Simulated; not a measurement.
**C₂H₄AlNO: a spread of methods and bases**

Aim: run C₂H₄AlNO under a spread of inputs, and see what each costs and gives.

The runs use an electronic-structure code, Gaussian basis; the settings change from run to run.

## (1) The molecule

The geometry comes from an earlier relaxation with PBE0-D4 in a triple-zeta def2 set; it is a stationary point, not always the lowest conformer.

SMILES `N=[C]1C[O][AlH]1`, 9 atoms, charge 0, spin multiplicity 1.

Atoms are counted from 1 here; the program's logs count them from 0.

Bond lengths: N1–C2 1.259 Å, N1–H6 1.019 Å, C2–C3 1.531 Å, C2–Al5 1.990 Å, C3–O4 1.433 Å, C3–H7 1.096 Å, C3–H8 1.096 Å, O4–Al5 1.722 Å, Al5–H9 1.580 Å. Angles: C2–N1–H6 111.7°, N1–C2–C3 124.1°, N1–C2–Al5 153.1°, C3–C2–Al5 82.8°, C2–C3–O4 103.7°, C2–C3–H7 111.2°, C2–C3–H8 111.2°, O4–C3–H7 110.9°, O4–C3–H8 110.9°, H7–C3–H8 108.9°, C3–O4–Al5 96.1°, C2–Al5–O4 77.4°, C2–Al5–H9 151.9°, O4–Al5–H9 130.7°.

## (2) HF/STO-3G

This run has unrestricted orbitals.

Contents of in.yaml:

```yaml
crystal:
  periodic: [false, false, false]
  atoms:
    - {symbol: N, position_ang: [0.466228, 0.933925, -1.624982]}
    - {symbol: C, position_ang: [0.094069, 0.420160, -0.537853]}
    - {symbol: C, position_ang: [0.567501, -0.943087, -0.027336]}
    - {symbol: O, position_ang: [-0.116017, -1.092666, 1.223137]}
    - {symbol: Al, position_ang: [-0.946640, 0.414212, 1.158238]}
    - {symbol: H, position_ang: [0.034770, 1.844529, -1.778965]}
    - {symbol: H, position_ang: [0.291119, -1.744329, -0.721878]}
    - {symbol: H, position_ang: [1.653648, -0.957077, 0.117085]}
    - {symbol: H, position_ang: [-1.956278, 1.078134, 2.175557]}
basis:
  gaussian: {orbitals: STO-3G}
magnetization: {spin_polarized: true, initial_magnetization: 0}
hamiltonian: {xc: {name: HF}}
output: {forces: true}
```

Started as:

```sh
$ dft run in.yaml --threads 2 --pin off --events-out ev --progress --plain --max-ram 4352MiB
```

The log of the run:

```text
Functional definition: HF
  name "HF"
  cite "Fock, Z. Phys. 61, 126 (1930) doi:10.1007/BF01340294"
  parent pbe
  exchange = exact_x
  correlation = 0
436 factors; integrals over basis functions are off by at most 5.7e-5 eV
mean field evaluation 1: about -12069.5932 eV, gradient 2.4e1 eV
mean field evaluation 2: about -12069.7713 eV, gradient 2.4e1 eV
mean field evaluation 4: about -12073.8360 eV, gradient 1.9e0 eV
mean field evaluation 8: about -12073.8851 eV, gradient 6.1e-5 eV
mean field evaluation 16: about -12073.9310 eV, gradient 7.2e-4 eV
mean field -12073.93096072 eV, -443.7087788021 hartree, gradient 1.7e-5 eV, S^2 0.194524; 1 other end points of the search recorded, 0 dependent functions left out
the calculation of the forces begins
reference -12073.93096072 eV, -443.7087788021 hartree; 22, 22 occupied and 11, 11 virtual orbitals, 436 factors
Total energy: -12073.93096072 eV, -443.7087788021 hartree
Atom 0 at     0.466228     0.933925    -1.624982 Å, force     1.776486    -0.135334    -2.759189 eV/Å
Atom 1 at     0.094069     0.420160    -0.537853 Å, force    -2.663746    -0.171194     4.488365 eV/Å
Atom 2 at     0.567501    -0.943087    -0.027336 Å, force     0.555892    -0.890435    -0.067715 eV/Å
Atom 3 at    -0.116017    -1.092666     1.223137 Å, force    -0.796417     0.958681     0.393946 eV/Å
Atom 4 at    -0.946640     0.414212     1.158238 Å, force     0.007927     0.085193    -0.091725 eV/Å
Atom 5 at     0.034770     1.844529    -1.778965 Å, force    -0.755437     1.429974    -0.115094 eV/Å
Atom 6 at     0.291119    -1.744329    -0.721878 Å, force     0.237377    -0.149062    -0.065015 eV/Å
Atom 7 at     1.653648    -0.957077     0.117085 Å, force     0.107444    -0.223658    -0.145203 eV/Å
Atom 8 at    -1.956278     1.078134     2.175557 Å, force     1.530474    -0.904163    -1.638371 eV/Å
Dipole moment:    -0.508243     0.496151     0.359907 e Å
```

Wall time 0.4 s (2 threads of Arm Neoverse V2, shared host).

Largest force 5.222 eV/Å, dipole 3.82 D, ⟨S²⟩ 0.195. The spin excess of 0.19 shows a contaminated determinant.

## (3) wB97M-V/def2-TZVPP

Options: charge +1, multiplicity 2, a point charge of 1.00 e beside it.

in.yaml: that of step 2 with these lines changed.

```diff
@@ -13,5 +13,6 @@
 basis:
-  gaussian: {orbitals: STO-3G}
-magnetization: {spin_polarized: true, initial_magnetization: 0}
-hamiltonian: {xc: {name: HF}}
+  gaussian: {orbitals: def2-TZVPP, point_charges: [{charge: 1.00, position_ang: [5.393, 0.349, -0.975]}]}
+total_charge: 1
+magnetization: {spin_polarized: true, initial_magnetization: 1}
+hamiltonian: {xc: {name: wB97M-V}}
 output: {forces: true}
```

Same command.

The log of the run:

```text
Functional definition: wB97M-V
  name "wB97M-V"
  cite "Mardirossian & Head-Gordon, J. Chem. Phys. 144, 214110 (2016) doi:10.1063/1.4952647"
  cite "Becke, J. Chem. Phys. 107, 8554 (1997) doi:10.1063/1.475007"
  cite "Vydrov & Van Voorhis, J. Chem. Phys. 133, 244103 (2010) doi:10.1063/1.3521275"
  # Of w^i u^j: cxij and so on, Table III.
  parameter omega = 0.3/bohr
  parameter cx = 0.15
  parameter cx01 = 1.007
  parameter cx10 = 0.259
  parameter css00 = 0.443
  parameter css04 = -1.437
  parameter css10 = -4.535
  parameter css20 = -3.390
  parameter css43 = 4.278
  parameter cos00 = 1.000
  parameter cos10 = 1.358
  parameter cos20 = 2.924
  parameter cos21 = -8.812
  parameter cos60 = -1.390
  parameter cos61 = 9.142
  parameter b = 6.0
  parameter c = 0.01
  gx(w, u) = 1 - cx + cx01*u + cx10*w
  gss(w, u) = css00 + css04*u^4 + css10*w + css20*w^2 + css43*w^4*u^3
  gos(w, u) = cos00 + cos10*w + (cos20 + cos21*u)*w^2 + (cos60 + cos61*u)*w^6
  exchange = spin_sum(e_x_unif_sr(omega)*gx(b97_w, b97_u_x)) + cx*exact_x_sr(omega) + exact_x_lr(omega)
  correlation = spin_sum(e_c_pw_mod_same_spin*gss(b97_w, b97_u_same))
      + integral(e_c_pw_mod_opposite_spin*gos(b97_w_opposite, b97_u_opposite)) + vv10(b, c)
1174 factors; their error is unknown
282 factors; integrals over basis functions are off by at most 1.1e-5 eV
mean field evaluation 1: about -12245.9695 eV, gradient 6.0e1 eV
mean field evaluation 2: about -12228.8795 eV, gradient 8.8e1 eV
mean field evaluation 4: about -12261.1647 eV, gradient 6.0e0 eV
mean field evaluation 8: about -12261.4096 eV, gradient 2.4e-1 eV
mean field evaluation 16: about -12261.4182 eV, gradient 4.5e-3 eV
mean field -12261.41823231 eV, -450.5988089495 hartree, gradient 5.0e-5 eV, S^2 0.755662; 0 other end points of the search recorded, 0 dependent functions left out
the calculation of the forces begins
reference -12261.41828223 eV, -450.5988107841 hartree; 22, 21 occupied and 200, 201 virtual orbitals, 1174 factors
Total energy: -12261.41828223 eV, -450.5988107841 hartree
Atom 0 at     0.466228     0.933925    -1.624982 Å, force    -2.169716    -0.356346     4.053404 eV/Å
Atom 1 at     0.094069     0.420160    -0.537853 Å, force     2.763254     0.598137    -5.090518 eV/Å
Atom 2 at     0.567501    -0.943087    -0.027336 Å, force    -0.385938    -1.352770     1.521519 eV/Å
Atom 3 at    -0.116017    -1.092666     1.223137 Å, force     0.216191     0.641958    -0.696501 eV/Å
Atom 4 at    -0.946640     0.414212     1.158238 Å, force    -1.209271    -0.773437     2.312532 eV/Å
Atom 5 at     0.034770     1.844529    -1.778965 Å, force     0.326115     0.517768    -1.229159 eV/Å
Atom 6 at     0.291119    -1.744329    -0.721878 Å, force    -0.115865     0.299910    -0.142479 eV/Å
Atom 7 at     1.653648    -0.957077     0.117085 Å, force    -0.115989     0.296872    -0.087030 eV/Å
Atom 8 at    -1.956278     1.078134     2.175557 Å, force     0.317798     0.124781    -0.578861 eV/Å
Dipole moment:    -0.442787     0.758655    -0.244400 e Å
```

It took 30 s on 2 threads of Arm Neoverse V2, shared host; peak memory 0.9 GiB.

Largest force 5.823 eV/Å, ⟨S²⟩ 0.756.

## (4) PBE0/def2-TZVPP

Set apart from the defaults: multiplicity 3, D4 dispersion.

in.yaml: that of step 3 with these lines changed.

```diff
@@ -13,6 +13,4 @@
 basis:
-  gaussian: {orbitals: def2-TZVPP, point_charges: [{charge: 1.00, position_ang: [5.393, 0.349, -0.975]}]}
-total_charge: 1
-magnetization: {spin_polarized: true, initial_magnetization: 1}
-hamiltonian: {xc: {name: wB97M-V}}
-output: {forces: true}
+  gaussian: {orbitals: def2-TZVPP}
+magnetization: {spin_polarized: true, initial_magnetization: 2}
+hamiltonian: {xc: {name: PBE0}, dispersion: d4}
```

The command is unchanged.

The log of the run:

```text
Functional definition: PBE0
  name "PBE0"
  cite "Adamo & Barone, J. Chem. Phys. 110, 6158 (1999) doi:10.1063/1.478522"
  cite "Perdew, Burke & Ernzerhof, Phys. Rev. Lett. 77, 3865 (1996) doi:10.1103/PhysRevLett.77.3865"
  parent pbe
  parameter a = 0.25
  parameter kappa = 0.804
  parameter beta = 0.06672455060314922
  exchange = (1 - a)*pbe_x(kappa = kappa, mu = beta*pi^2/3) + a*exact_x
  correlation = pbe_c(beta = beta)
1202 factors; their error is unknown
mean field evaluation 1: about -12251.3853 eV, gradient 5.0e1 eV
mean field evaluation 2: about -12205.4501 eV, gradient 1.0e2 eV
mean field evaluation 4: about -12261.2794 eV, gradient 1.8e1 eV
mean field evaluation 8: about -12262.7699 eV, gradient 3.1e-1 eV
mean field evaluation 16: about -12262.7910 eV, gradient 8.3e-4 eV
mean field -12262.79100453 eV, -450.6492573982 hartree, gradient 6.4e-5 eV, S^2 2.008912; 0 other end points of the search recorded, 0 dependent functions left out
reference -12262.79103857 eV, -450.6492586493 hartree; 23, 21 occupied and 199, 201 virtual orbitals, 1202 factors
Total energy: -12262.94333790 eV, -450.6548555464 hartree
```

Wall time 8 s (2 threads of Arm Neoverse V2, shared host); peak memory 0.64 GiB.

⟨S²⟩ 2.009.

## (5) revPBE/def2-mTZVP

This run has unrestricted orbitals, density fitting with def2-universal-jkfit, D3(BJ) with three-body dispersion, the search for lower states set to full.

in.yaml: that of step 4 with these lines changed.

```diff
@@ -13,4 +13,6 @@
 basis:
-  gaussian: {orbitals: def2-TZVPP}
-magnetization: {spin_polarized: true, initial_magnetization: 2}
-hamiltonian: {xc: {name: PBE0}, dispersion: d4}
+  gaussian: {orbitals: def2-mTZVP, fitting: {mean_field: def2-universal-jkfit}}
+magnetization: {spin_polarized: true, initial_magnetization: 0}
+hamiltonian: {xc: {name: revPBE}, dispersion: d3bjatm}
+scf: {lower_state_search: full}
+output: {forces: true}
```

Same command.

The log of the run, cut to the lines that bear on the results:

```text
Functional definition: revPBE
  name "revPBE"
  cite "Zhang & Yang, Phys. Rev. Lett. 80, 890 (1998) doi:10.1103/PhysRevLett.80.890"
  cite "Perdew, Burke & Ernzerhof, Phys. Rev. Lett. 77, 3865 (1996) doi:10.1103/PhysRevLett.77.3865"
[...]
504 factors; integrals over basis functions are off by at most 8.8e-1 eV
[...]
mean field -12271.35812620 eV, -450.9640933124 hartree, gradient 6.9e-5 eV, S^2 0.000000; 0 other end points of the search recorded, 0 dependent functions left out
[...]
reference -12271.35818135 eV, -450.9640953392 hartree; 22, 22 occupied and 93, 93 virtual orbitals, 504 factors
Total energy: -12271.80577678 eV, -450.9805441680 hartree
Atom 0 at     0.466228     0.933925    -1.624982 Å, force     0.569297     0.026225    -0.949458 eV/Å
Atom 1 at     0.094069     0.420160    -0.537853 Å, force    -0.246260    -0.098326     0.492385 eV/Å
Atom 2 at     0.567501    -0.943087    -0.027336 Å, force     0.257003    -0.084288    -0.338545 eV/Å
Atom 3 at    -0.116017    -1.092666     1.223137 Å, force    -0.016110    -0.800719     0.777555 eV/Å
Atom 4 at    -0.946640     0.414212     1.158238 Å, force    -0.417189     0.616681     0.099309 eV/Å
Atom 5 at     0.034770     1.844529    -1.778965 Å, force    -0.222250     0.488049    -0.097020 eV/Å
Atom 6 at     0.291119    -1.744329    -0.721878 Å, force    -0.046370    -0.213083    -0.198857 eV/Å
Atom 7 at     1.653648    -0.957077     0.117085 Å, force     0.294407    -0.015887     0.010867 eV/Å
Atom 8 at    -1.956278     1.078134     2.175557 Å, force    -0.172528     0.081348     0.203764 eV/Å
Dipole moment:    -0.260613     0.336329     0.107681 e Å
```

Wall time 3.5 s (2 threads of Arm Neoverse V2, shared host).

Largest force 1.116 eV/Å, dipole 2.11 D, ⟨S²⟩ 0.000.

## (6) PBE0/pcseg-2

Set apart from the defaults: a point charge of 2.00 e beside it.

in.yaml: that of step 5 with these lines changed.

```diff
@@ -13,6 +13,4 @@
 basis:
-  gaussian: {orbitals: def2-mTZVP, fitting: {mean_field: def2-universal-jkfit}}
-magnetization: {spin_polarized: true, initial_magnetization: 0}
-hamiltonian: {xc: {name: revPBE}, dispersion: d3bjatm}
-scf: {lower_state_search: full}
+  gaussian: {orbitals: pcseg-2, point_charges: [{charge: 2.00, position_ang: [4.342, -0.175, -0.950]}]}
+hamiltonian: {xc: {name: PBE0}}
 output: {forces: true}
```

Same command.

The log of the run, cut to the lines that bear on the results:

```text
Functional definition: PBE0
  name "PBE0"
  cite "Adamo & Barone, J. Chem. Phys. 110, 6158 (1999) doi:10.1063/1.478522"
  cite "Perdew, Burke & Ernzerhof, Phys. Rev. Lett. 77, 3865 (1996) doi:10.1103/PhysRevLett.77.3865"
  parent pbe
[...]
1108 factors; their error is unknown
[...]
mean field -12266.64654084 eV, -450.7909457441 hartree, gradient 2.9e-5 eV, S^2 0.000000; 0 other end points of the search recorded, 0 dependent functions left out
[...]
reference -12266.64658029 eV, -450.7909471941 hartree; 22, 22 occupied and 188, 188 virtual orbitals, 1108 factors
Total energy: -12266.64658029 eV, -450.7909471941 hartree
Atom 0 at     0.466228     0.933925    -1.624982 Å, force     0.656947    -0.002576     0.543521 eV/Å
Atom 1 at     0.094069     0.420160    -0.537853 Å, force     0.158677     0.017544    -0.200441 eV/Å
Atom 2 at     0.567501    -0.943087    -0.027336 Å, force    -1.708226    -0.348334     0.870100 eV/Å
Atom 3 at    -0.116017    -1.092666     1.223137 Å, force     1.126534    -0.050276    -0.995578 eV/Å
Atom 4 at    -0.946640     0.414212     1.158238 Å, force    -0.919629     0.253209     0.607766 eV/Å
Atom 5 at     0.034770     1.844529    -1.778965 Å, force    -0.005865    -0.060863    -0.260981 eV/Å
Atom 6 at     0.291119    -1.744329    -0.721878 Å, force     0.157825    -0.065407     0.029376 eV/Å
Atom 7 at     1.653648    -0.957077     0.117085 Å, force     1.615021     0.578527    -0.614605 eV/Å
Atom 8 at    -1.956278     1.078134     2.175557 Å, force     0.194912    -0.027619    -0.251890 eV/Å
Dipole moment:    -1.458518     0.607899     0.420753 e Å
```

Wall time 5.5 s (2 threads of Arm Neoverse V2, shared host); peak memory 0.45 GiB.

Largest force 1.948 eV/Å, dipole 7.85 D.

(Part 1 of 2 ends here.)
